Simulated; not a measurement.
Task: a point defect in a supercell of ZnF2, space group P4_2/mnm, with the program's Python interface. Give the script and its output. Use (first run): PBE, PAW, cutoff 550 eV, 2×2×2 k-points, Fermi-Dirac smearing of 0.05 eV.

```
CELL_PARAMETERS angstrom
4.70480 0.00000 0.00000
0.00000 4.70480 0.00000
0.00000 0.00000 3.13380
ATOMIC_POSITIONS crystal
Zn 0.00000 0.00000 0.00000
Zn 0.50000 0.50000 0.50000
F 0.30240 0.30240 0.00000
F 0.19760 0.80240 0.50000
F 0.69760 0.69760 0.00000
F 0.80240 0.19760 0.50000
```

Script `znf2.py`:
```python
'''Point defect (substitution) in ZnF2.'''

import dft as az
import numpy as np
from pymatgen.core import Lattice, Structure
from pymatgen.io.ase import AseAtomsAdaptor

pmg_structure = Structure(
    Lattice([(4.7048, 0.0, 0.0), (0.0, 4.7048, 0.0), (0.0, 0.0, 3.1338)]),
    ['Zn', 'Zn', 'F', 'F', 'F', 'F'],
    [
        (0.0, 0.0, 0.0),
        (0.5, 0.5, 0.5),
        (0.3024, 0.3024, 0.0),
        (0.1976, 0.8024, 0.5),
        (0.6976, 0.6976, 0.0),
        (0.8024, 0.1976, 0.5),
    ],
)
crystal = az.Crystal.from_ase(AseAtomsAdaptor.get_atoms(pmg_structure))
host = crystal.supercell(1, 1, 2)
defective = host.substitution('Cl', at=(0.3024, 0.3024, 0.0), replaces='F')

def settled(structure):
    return (
        structure.calculation()
        .basis(550)
        .kpoints(2)
        .functional('PBE')
        .occupations('fermi_dirac', width=0.05)
        .band_table()
    )


perfect = settled(host).run().report
job = (
    settled(defective)
    .relax(force_tolerance=0.03, max_steps=40)
)
res = job.run()
report = res.report

n_host, n_defect = len(perfect['lattice']['sites']), len(report['lattice']['sites'])
print(f'perfect cell: {n_host} atoms, F = {perfect["free_energy_ev"]:.4f} eV')
print(f'defect cell:  {n_defect} atoms, F = {report["free_energy_ev"]:.4f} eV')
# chemical potentials are still to be added to this difference
print(f'difference {report["free_energy_ev"] - perfect["free_energy_ev"]:.4f} eV (no chemical potentials)')

start = np.array([site.position for site in defective.resolved().sites])
step = np.array([site.position_frac for site in res.lattice.sites]) - start
moved = np.linalg.norm((step - np.round(step)) @ res.lattice.cell_ang, axis=1)
print('relaxation by atom (A):', ' '.join(f'{site.symbol}:{d:.3f}' for site, d in zip(res.lattice.sites, moved)))

for site in res.lattice.sites:
    print(f'{site.symbol:2s}', ' '.join(f'{v:8.4f}' for v in site.position_ang))
```

```console
$ python znf2.py
perfect cell: 12 atoms, F = -19748.3024 eV
defect cell:  12 atoms, F = -20018.9744 eV
difference -270.6720 eV (no chemical potentials)
relaxation by atom (A): Zn:0.197 Zn:0.150 Cl:0.063 F:0.078 F:0.042 F:0.078 Zn:0.109 Zn:0.150 F:0.059 F:0.078 F:0.087 F:0.078
Zn  -0.1393  -0.1393   0.0000
Zn   2.4307   2.4307   1.6679
Cl   1.3784   1.3784   0.0000
F    0.8994   3.7437   1.6321
F    3.2523   3.2523   0.0000
F    3.7437   0.8994   1.6321
Zn   0.0773   0.0773   3.1338
Zn   2.4307   2.4307   4.5997
F    1.4644   1.4644   3.1338
F    0.8994   3.7437   4.6355
F    3.3433   3.3433   3.1338
F    3.7437   0.8994   4.6355
```

Caveats:
- Total energies depend on the potentials; only differences at equal settings carry meaning. 
- The k-point mesh is coarse, and energy and stress weren't tested for convergence.
- The relaxation stopped at 0.027 eV/Å, so the energy gained is a lower bound and displacements are uncertain.
- The difference holds no chemical potentials.
- In a crystal with a gap the Fermi level's place inside it depends on smearing and mesh.
- The starting cell is as deposited in a crystallographic database; the results hold for this polymorph, which needn't be the stable one.
- The supercell is small, so the defect meets its images and the energies aren't those of an isolated defect; a partly filled defect level may also lower its energy by spin or distortion. For a charged cell the difference holds no correction, alignment or term for the electrons' reservoir.
- Finished in 8.4 s on 1 thread of AMD EPYC 9R45 96-Core Processor (Zen 5) (shared host), peak memory 0.62 GiB.

(Lines on the test bed's own set-up are left out of the output.)
